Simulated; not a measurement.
**Na2AgSbF6: normal modes**

Aim: for Na2AgSbF6, relax the cell and get the zone-centre phonons.

Computed with an electronic-structure code (DFT PBEsol, scalar-relativistic, plane waves, PAW, unless a step's input says otherwise).

## 1. The structure to begin with

Symmetry: Fm-3m, No. 225, cubic system. Conventional cell: a = 9.143 Å, b = 9.143 Å, c = 9.143 Å, α = 90.00°, β = 90.00°, γ = 90.00°. Na (site symmetry -43m) is surrounded by 12 F at 3.23 Å. Ag (site symmetry m-3m) is surrounded by 6 F at 2.40 Å. Around Sb (site symmetry m-3m) lie 6 F at 2.17 Å. F (site symmetry 4mm) is surrounded by 1 Sb at 2.17 Å and 1 Ag at 2.40 Å.

Structure file:

```
CELL_PARAMETERS angstrom
0.00000 4.57131 4.57131
4.57131 0.00000 4.57131
4.57131 4.57131 0.00000
ATOMIC_POSITIONS crystal
Na 0.75000 0.75000 0.75000
Na 0.25000 0.25000 0.25000
Ag 0.50000 0.50000 0.50000
Sb 0.00000 0.00000 0.00000
F 0.76216 0.23785 0.23785
F 0.23785 0.23785 0.76216
F 0.23785 0.76216 0.76216
F 0.23785 0.76216 0.23785
F 0.76216 0.23785 0.76216
F 0.76216 0.76216 0.23785
```

The structure comes from the Materials Project (structure only).

## 2. A first look at the start

Contents of input.yaml:

```yaml
crystal:
  lattice:
    - [0.0, 4.571314, 4.571314]
    - [4.571314, 0.0, 4.571314]
    - [4.571314, 4.571314, 0.0]
  atoms:
    - { symbol: Na, position: [0.75, 0.75, 0.75] }
    - { symbol: Na, position: [0.25, 0.25, 0.25] }
    - { symbol: Ag, position: [0.5, 0.5, 0.5] }
    - { symbol: Sb, position: [0.0, 0.0, 0.0] }
    - { symbol: F, position: [0.762155, 0.237845, 0.237845] }
    - { symbol: F, position: [0.237845, 0.237845, 0.762155] }
    - { symbol: F, position: [0.237845, 0.762155, 0.762155] }
    - { symbol: F, position: [0.237845, 0.762155, 0.237845] }
    - { symbol: F, position: [0.762155, 0.237845, 0.762155] }
    - { symbol: F, position: [0.762155, 0.762155, 0.237845] }
basis:
  ecutwfc: 420
kpoints:
  mp_grid: { grid: [4, 4, 4] }
hamiltonian:
  xc: pbesol
scf:
  occupations: { method: gaussian, width: 0.1 }
output:
  forces: true
  stress: true
  eigenvalues: true
```

Launch:

```console
$ dft run input.yaml --threads 2 --pin off --max-ram 5120MiB --backend cpu --events-out ev --progress --plain --runs-dir out
```

The program printed (excerpt; [...] marks lines left out):

```text
[...]
SCF converged after 8 iterations
Free energy (F): -21687.689600 eV
[...]
E sigma→0 (E₀):  -21687.689600 eV
Fermi energy:    4.948438 eV
[...]
--- Forces (eV/Å), atoms counted from 1 ---
  atom   1  Na     0.00000000     0.00000000    -0.00000000
  atom   2  Na     0.00000000    -0.00000000     0.00000000
  atom   3  Ag     0.00000000    -0.00000000     0.00000000
  atom   4  Sb     0.00000000    -0.00000000     0.00000000
  atom   5  F      0.01310976     0.00000000     0.00000000
  atom   6  F     -0.00000000     0.00000000     0.01310976
  atom   7  F     -0.01310976     0.00000000     0.00000000
  atom   8  F      0.00000000     0.01310976    -0.00000000
[...]
--- Stress (GPa, compression-positive) ---
       -1.783890       0.000000      -0.000000
        0.000000      -1.783890       0.000000
        0.000000      -0.000000      -1.783890
  P = ⅓ Tr σ = -1.7839 GPa (-17.839 kbar)
--- Band table (eV; the first three rows and the last of 8) ---
[...]
```

Wall time 2.8 s (2 threads of Arm Neoverse V1, shared host); peak memory 0.51 GiB.

From the probe: pressure -1.8 GPa, largest force 0.01 eV/Å, gap on this mesh 1.62 eV. By this gap the next run takes a mesh of 6×6×6 and a smearing of 0.02 eV.

[end of part 1 of 3]
